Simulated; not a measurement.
# N: one atom moved over a plane, part 2 of 3

This session takes N and sets out to map the energy of atom 1 (N) over a plane.

DFT r2SCAN, scalar-relativistic, plane waves, PAW. Earlier steps stand in the parts before.

## (6) p = -0.600, q = 0.600

The input, input.yaml:

```yaml
crystal:
  lattice:
    - [3.6290016496, 0.0, 0.0]
    - [-1.8145008248, 3.142807619, 0.0]
    - [0.0, 0.0, 5.89]
  atoms:
    - { symbol: "N", position: [0.2634546551, 0.8575787659, 0.25], spin: 3.2 }
    - { symbol: "N", position: [0.6666666667, 0.3333333333, 0.75], spin: 3.2 }
basis:
  ecutwfc: 500
kpoints:
  mp_grid: { grid: [6, 6, 4] }
hamiltonian:
  xc: r2scan
scf:
  occupations: { method: gaussian, width: 0.05 }
output:
  forces: true
  stress: true
  eigenvalues: true
  populations: true
magnetization:
  spin_polarized: true
```

Started as:

```bash
$ dft run input.yaml --threads 1 --pin off --max-ram 2560MiB --backend cpu --events-out ev --progress --plain --runs-dir out
```

What it wrote (excerpt; [...] marks lines left out):

```text
Warning: RAYON_NUM_THREADS=1 ignored (pool sized by the plan → 1); use --threads N
[...]
Pseudopotentials: kind: paw
Pseudopotential: N, paw, valence charge 5, recommended cutoff 500 eV (meta_gga), N.paw
Functional definition: r2SCAN
[...]
Crystal: 2 atoms, lattice volume = 67.177 Å³
Basis set: ecut = 500 eV, 1737 PW (Γ), exchange–correlation on 108×108×180 points (64 copies of the dense FFT grid, shifted against one another)
[...]
        0.092070       0.375462       0.000000
        0.000000       0.000000       0.549364
  P = ⅓ Tr σ = 0.3890 GPa (3.890 kbar)
--- Band table (eV; the first three rows and the last of 120) ---
  k-point 0 ↑: bands = ["-18.6130", "-18.3052", "-6.6018", "-5.5482", "-5.4680", "-5.3933", "-5.3136", "-5.3019", "2.9532", "6.9674", "7.2199", "13.2522", "13.3056"]
[...]
--- Löwdin populations: 2 sites ---
  site symbol       q [e]    m [muB]
     0      N      4.9933     2.9982
     1      N      4.9933     2.9982
  spilling = 0.001338 (of n_electrons = 10.000000)
```

Wall time 29 s (1 thread of Arm Neoverse V1, shared host); peak memory 0.5 GiB.

## (7) Point p = 0.000, q = -0.600

Edit input.yaml of step 6 so:

```diff
@@ -6,3 +6,3 @@
   atoms:
-    - { symbol: "N", position: [0.2634546551, 0.8575787659, 0.25], spin: 3.2 }
+    - { symbol: "N", position: [0.2378772837, 0.4757545674, 0.25], spin: 3.2 }
     - { symbol: "N", position: [0.6666666667, 0.3333333333, 0.75], spin: 3.2 }
```

Started as:

```bash
$ dft run input.yaml --threads 1 --pin off --max-ram 2560MiB --backend cpu --events-out ev --progress --plain --runs-dir out
```

What it wrote (excerpt; [...] marks lines left out):

```text
[...]
this state was not tested for a lower state beside it, because the mixer in use, unlike msr1, does not test its closes by its own steps (another_mixer; see scf.mixing.algorithm and scf.lower_state_search)
SCF converged after 12 iterations
Magnetization: 6.0000 μB (8.0000 up, 2.0000 down)
Absolute magnetization: 6.0000 μB (∫|ρ↑−ρ↓|, with the PAW one-centre terms)
[...]
        0.000000       0.000000       0.440898
  P = ⅓ Tr σ = 0.3523 GPa (3.523 kbar)
--- Band table (eV; the first three rows and the last of 78) ---
  k-point 0 ↑: bands = ["-18.6083", "-18.3125", "-6.5813", "-5.5474", "-5.4470", "-5.4174", "-5.3294", "-5.3170", "2.9558", "6.9380", "7.2356", "13.2749", "13.4891"]
[...]
--- Löwdin populations: 2 sites ---
  site symbol       q [e]    m [muB]
     0      N      4.9933     2.9982
     1      N      4.9933     2.9982
  spilling = 0.001338 (of n_electrons = 10.000000)
```

It took 22 s on 1 thread of Arm Neoverse V1, shared host; peak memory 0.46 GiB.

## (8) p = 0.000, q = 0.600

Edit input.yaml of step 7 so:

```diff
@@ -6,3 +6,3 @@
   atoms:
-    - { symbol: "N", position: [0.2378772837, 0.4757545674, 0.25], spin: 3.2 }
+    - { symbol: "N", position: [0.4287893829, 0.8575787659, 0.25], spin: 3.2 }
     - { symbol: "N", position: [0.6666666667, 0.3333333333, 0.75], spin: 3.2 }
```

Started as:

```bash
$ dft run input.yaml --threads 1 --pin off --max-ram 2560MiB --backend cpu --events-out ev --progress --plain --runs-dir out
```

What it wrote (excerpt; [...] marks lines left out):

```text
[...]
this state was not tested for a lower state beside it, because the mixer in use, unlike msr1, does not test its closes by its own steps (another_mixer; see scf.mixing.algorithm and scf.lower_state_search)
SCF converged after 12 iterations
Magnetization: 6.0000 μB (8.0000 up, 2.0000 down)
Absolute magnetization: 6.0000 μB (∫|ρ↑−ρ↓|, with the PAW one-centre terms)
[...]
        0.000000       0.000000       0.599087
  P = ⅓ Tr σ = 0.4032 GPa (4.032 kbar)
--- Band table (eV; the first three rows and the last of 78) ---
  k-point 0 ↑: bands = ["-18.6149", "-18.3028", "-6.6100", "-5.5146", "-5.4427", "-5.4187", "-5.3474", "-5.2922", "2.9521", "6.9857", "7.2103", "13.4686", "13.7925"]
[...]
--- Löwdin populations: 2 sites ---
  site symbol       q [e]    m [muB]
     0      N      4.9933     2.9982
     1      N      4.9933     2.9982
  spilling = 0.001339 (of n_electrons = 10.000000)
```

Run time: 19 s. Hardware: 1 thread of Arm Neoverse V1, shared host; peak memory 0.46 GiB.

## (9) Point p = -0.600, q = -0.300

Edit input.yaml of step 8 so:

```diff
@@ -6,3 +6,3 @@
   atoms:
-    - { symbol: "N", position: [0.4287893829, 0.8575787659, 0.25], spin: 3.2 }
+    - { symbol: "N", position: [0.1202705807, 0.5712106171, 0.25], spin: 3.2 }
     - { symbol: "N", position: [0.6666666667, 0.3333333333, 0.75], spin: 3.2 }
```

Started as:

```bash
$ dft run input.yaml --threads 1 --pin off --max-ram 2560MiB --backend cpu --events-out ev --progress --plain --runs-dir out
```

What it wrote (excerpt; [...] marks lines left out):

```text
Warning: RAYON_NUM_THREADS=1 ignored (pool sized by the plan → 1); use --threads N
[...]
[... 3 set-up lines as earlier in the session ...]
[...]
Crystal: 2 atoms, lattice volume = 67.177 Å³
Basis set: ecut = 500 eV, 1737 PW (Γ), exchange–correlation on 108×108×180 points (64 copies of the dense FFT grid, shifted against one another)
[...]
        0.075329       0.269643       0.000000
        0.000000       0.000000       0.673446
  P = ⅓ Tr σ = 0.4274 GPa (4.274 kbar)
--- Band table (eV; the first three rows and the last of 120) ---
  k-point 0 ↑: bands = ["-18.6180", "-18.2980", "-6.6236", "-5.5093", "-5.4509", "-5.4087", "-5.3512", "-5.2741", "2.9503", "7.0065", "7.1995", "13.4897", "13.7421"]
[...]
--- Löwdin populations: 2 sites ---
  site symbol       q [e]    m [muB]
     0      N      4.9933     2.9982
     1      N      4.9933     2.9982
  spilling = 0.001339 (of n_electrons = 10.000000)
```

It took 29 s on 1 thread of Arm Neoverse V1, shared host; peak memory 0.5 GiB.

## (10) At p = -0.600, q = 0.300

Edit input.yaml of step 9 so:

```diff
@@ -6,3 +6,3 @@
   atoms:
-    - { symbol: "N", position: [0.1202705807, 0.5712106171, 0.25], spin: 3.2 }
+    - { symbol: "N", position: [0.2157266303, 0.7621227163, 0.25], spin: 3.2 }
     - { symbol: "N", position: [0.6666666667, 0.3333333333, 0.75], spin: 3.2 }
```

Started as:

```bash
$ dft run input.yaml --threads 1 --pin off --max-ram 2560MiB --backend cpu --events-out ev --progress --plain --runs-dir out
```

What it wrote (excerpt; [...] marks lines left out):

```text
[...]
this state was not tested for a lower state beside it, because the mixer in use, unlike msr1, does not test its closes by its own steps (another_mixer; see scf.mixing.algorithm and scf.lower_state_search)
SCF converged after 12 iterations
Magnetization: 6.0000 μB (8.0000 up, 2.0000 down)
Absolute magnetization: 6.0000 μB (∫|ρ↑−ρ↓|, with the PAW one-centre terms)
[...]
        0.000000       0.000000       0.459554
  P = ⅓ Tr σ = 0.3589 GPa (3.589 kbar)
--- Band table (eV; the first three rows and the last of 120) ---
  k-point 0 ↑: bands = ["-18.6091", "-18.3111", "-6.5850", "-5.5507", "-5.4539", "-5.4098", "-5.3244", "-5.3131", "2.9553", "6.9427", "7.2331", "13.2510", "13.4188"]
[...]
--- Löwdin populations: 2 sites ---
  site symbol       q [e]    m [muB]
     0      N      4.9933     2.9982
     1      N      4.9933     2.9982
  spilling = 0.001338 (of n_electrons = 10.000000)
```

It took 29 s on 1 thread of Arm Neoverse V1, shared host; peak memory 0.5 GiB.

## (11) At p = -0.300, q = -0.600

Edit input.yaml of step 10 so:

```diff
@@ -6,3 +6,3 @@
   atoms:
-    - { symbol: "N", position: [0.2157266303, 0.7621227163, 0.25], spin: 3.2 }
+    - { symbol: "N", position: [0.1552099198, 0.4757545674, 0.25], spin: 3.2 }
     - { symbol: "N", position: [0.6666666667, 0.3333333333, 0.75], spin: 3.2 }
```

Started as:

```bash
$ dft run input.yaml --threads 1 --pin off --max-ram 2560MiB --backend cpu --events-out ev --progress --plain --runs-dir out
```

What it wrote (excerpt; [...] marks lines left out):

```text
[...]
this state was not tested for a lower state beside it, because the mixer in use, unlike msr1, does not test its closes by its own steps (another_mixer; see scf.mixing.algorithm and scf.lower_state_search)
SCF converged after 12 iterations
Magnetization: 6.0000 μB (8.0000 up, 2.0000 down)
Absolute magnetization: 6.0000 μB (∫|ρ↑−ρ↓|, with the PAW one-centre terms)
[...]
        0.000000       0.000000       0.545714
  P = ⅓ Tr σ = 0.3867 GPa (3.867 kbar)
--- Band table (eV; the first three rows and the last of 120) ---
  k-point 0 ↑: bands = ["-18.6127", "-18.3058", "-6.6007", "-5.5348", "-5.4535", "-5.4086", "-5.3277", "-5.3040", "2.9533", "6.9687", "7.2192", "13.3397", "13.4921"]
[...]
--- Löwdin populations: 2 sites ---
  site symbol       q [e]    m [muB]
     0      N      4.9933     2.9982
     1      N      4.9933     2.9982
  spilling = 0.001338 (of n_electrons = 10.000000)
```

Wall time 29 s (1 thread of Arm Neoverse V1, shared host); peak memory 0.5 GiB.

## (12) At p = -0.300, q = 0.000

Edit input.yaml of step 11 so:

```diff
@@ -6,3 +6,3 @@
   atoms:
-    - { symbol: "N", position: [0.1552099198, 0.4757545674, 0.25], spin: 3.2 }
+    - { symbol: "N", position: [0.2506659694, 0.6666666667, 0.25], spin: 3.2 }
     - { symbol: "N", position: [0.6666666667, 0.3333333333, 0.75], spin: 3.2 }
```

Started as:

```bash
$ dft run input.yaml --threads 1 --pin off --max-ram 2560MiB --backend cpu --events-out ev --progress --plain --runs-dir out
```

What it wrote (excerpt; [...] marks lines left out):

```text
[...]
this state was not tested for a lower state beside it, because the mixer in use, unlike msr1, does not test its closes by its own steps (another_mixer; see scf.mixing.algorithm and scf.lower_state_search)
SCF converged after 12 iterations
Magnetization: 6.0000 μB (8.0000 up, 2.0000 down)
Absolute magnetization: 6.0000 μB (∫|ρ↑−ρ↓|, with the PAW one-centre terms)
[...]
        0.000000       0.000000       0.374256
  P = ⅓ Tr σ = 0.3284 GPa (3.284 kbar)
--- Band table (eV; the first three rows and the last of 120) ---
  k-point 0 ↑: bands = ["-18.6052", "-18.3176", "-6.5679", "-5.5226", "-5.4580", "-5.4089", "-5.3479", "-5.3441", "2.9574", "6.9213", "7.2446", "13.4533", "13.9144"]
[...]
--- Löwdin populations: 2 sites ---
  site symbol       q [e]    m [muB]
     0      N      4.9933     2.9982
     1      N      4.9933     2.9982
  spilling = 0.001337 (of n_electrons = 10.000000)
```

Wall time 29 s (1 thread of Arm Neoverse V1, shared host); peak memory 0.5 GiB.

## (13) Point p = -0.300, q = 0.600

Edit input.yaml of step 12 so:

```diff
@@ -6,3 +6,3 @@
   atoms:
-    - { symbol: "N", position: [0.2506659694, 0.6666666667, 0.25], spin: 3.2 }
+    - { symbol: "N", position: [0.346122019, 0.8575787659, 0.25], spin: 3.2 }
     - { symbol: "N", position: [0.6666666667, 0.3333333333, 0.75], spin: 3.2 }
```

Started as:

```bash
$ dft run input.yaml --threads 1 --pin off --max-ram 2560MiB --backend cpu --events-out ev --progress --plain --runs-dir out
```

What it wrote (excerpt; [...] marks lines left out):

```text
Warning: RAYON_NUM_THREADS=1 ignored (pool sized by the plan → 1); use --threads N
[...]
[... 3 set-up lines as earlier in the session ...]
[...]
Crystal: 2 atoms, lattice volume = 67.177 Å³
Basis set: ecut = 500 eV, 1737 PW (Γ), exchange–correlation on 108×108×180 points (64 copies of the dense FFT grid, shifted against one another)
[...]
        0.053453       0.380773       0.000000
        0.000000       0.000000       0.584603
  P = ⅓ Tr σ = 0.3991 GPa (3.991 kbar)
--- Band table (eV; the first three rows and the last of 120) ---
  k-point 0 ↑: bands = ["-18.6143", "-18.3034", "-6.6077", "-5.5273", "-5.4530", "-5.4083", "-5.3346", "-5.2949", "2.9524", "6.9803", "7.2131", "13.3825", "13.5382"]
[...]
--- Löwdin populations: 2 sites ---
  site symbol       q [e]    m [muB]
     0      N      4.9933     2.9982
     1      N      4.9933     2.9982
  spilling = 0.001339 (of n_electrons = 10.000000)
```

It took 29 s on 1 thread of Arm Neoverse V1, shared host; peak memory 0.5 GiB.

## (14) p = 0.000, q = -0.300

Edit input.yaml of step 13 so:

```diff
@@ -6,3 +6,3 @@
   atoms:
-    - { symbol: "N", position: [0.346122019, 0.8575787659, 0.25], spin: 3.2 }
+    - { symbol: "N", position: [0.2856053085, 0.5712106171, 0.25], spin: 3.2 }
     - { symbol: "N", position: [0.6666666667, 0.3333333333, 0.75], spin: 3.2 }
```

Started as:

```bash
$ dft run input.yaml --threads 1 --pin off --max-ram 2560MiB --backend cpu --events-out ev --progress --plain --runs-dir out
```

What it wrote (excerpt; [...] marks lines left out):

```text
[...]
this state was not tested for a lower state beside it, because the mixer in use, unlike msr1, does not test its closes by its own steps (another_mixer; see scf.mixing.algorithm and scf.lower_state_search)
SCF converged after 12 iterations
Magnetization: 6.0000 μB (8.0000 up, 2.0000 down)
Absolute magnetization: 6.0000 μB (∫|ρ↑−ρ↓|, with the PAW one-centre terms)
[...]
        0.000000       0.000000       0.363910
  P = ⅓ Tr σ = 0.3250 GPa (3.250 kbar)
--- Band table (eV; the first three rows and the last of 78) ---
  k-point 0 ↑: bands = ["-18.6047", "-18.3182", "-6.5660", "-5.5259", "-5.4568", "-5.4104", "-5.3503", "-5.3410", "2.9576", "6.9181", "7.2464", "13.4307", "13.8695"]
[...]
--- Löwdin populations: 2 sites ---
  site symbol       q [e]    m [muB]
     0      N      4.9933     2.9982
     1      N      4.9933     2.9982
  spilling = 0.001337 (of n_electrons = 10.000000)
```

Run time: 19 s. Hardware: 1 thread of Arm Neoverse V1, shared host; peak memory 0.46 GiB.

## (15) At p = 0.000, q = 0.300

Edit input.yaml of step 14 so:

```diff
@@ -6,3 +6,3 @@
   atoms:
-    - { symbol: "N", position: [0.2856053085, 0.5712106171, 0.25], spin: 3.2 }
+    - { symbol: "N", position: [0.3810613581, 0.7621227163, 0.25], spin: 3.2 }
     - { symbol: "N", position: [0.6666666667, 0.3333333333, 0.75], spin: 3.2 }
```

Started as:

```bash
$ dft run input.yaml --threads 1 --pin off --max-ram 2560MiB --backend cpu --events-out ev --progress --plain --runs-dir out
```

What it wrote (excerpt; [...] marks lines left out):

```text
Warning: RAYON_NUM_THREADS=1 ignored (pool sized by the plan → 1); use --threads N
[...]
[... 3 set-up lines as earlier in the session ...]
[...]
Crystal: 2 atoms, lattice volume = 67.177 Å³
Basis set: ecut = 500 eV, 1737 PW (Γ), exchange–correlation on 108×108×180 points (64 copies of the dense FFT grid, shifted against one another)
[...]
        0.000000       0.350785       0.000000
        0.000000       0.000000       0.384664
  P = ⅓ Tr σ = 0.3318 GPa (3.318 kbar)
--- Band table (eV; the first three rows and the last of 78) ---
  k-point 0 ↑: bands = ["-18.6056", "-18.3169", "-6.5698", "-5.5191", "-5.4594", "-5.4073", "-5.3475", "-5.3454", "2.9571", "6.9245", "7.2429", "13.4777", "13.9701"]
[...]
--- Löwdin populations: 2 sites ---
  site symbol       q [e]    m [muB]
     0      N      4.9933     2.9982
     1      N      4.9933     2.9982
  spilling = 0.001337 (of n_electrons = 10.000000)
```

Run time: 19 s. Hardware: 1 thread of Arm Neoverse V1, shared host; peak memory 0.46 GiB.

[end of part 2 of 3]
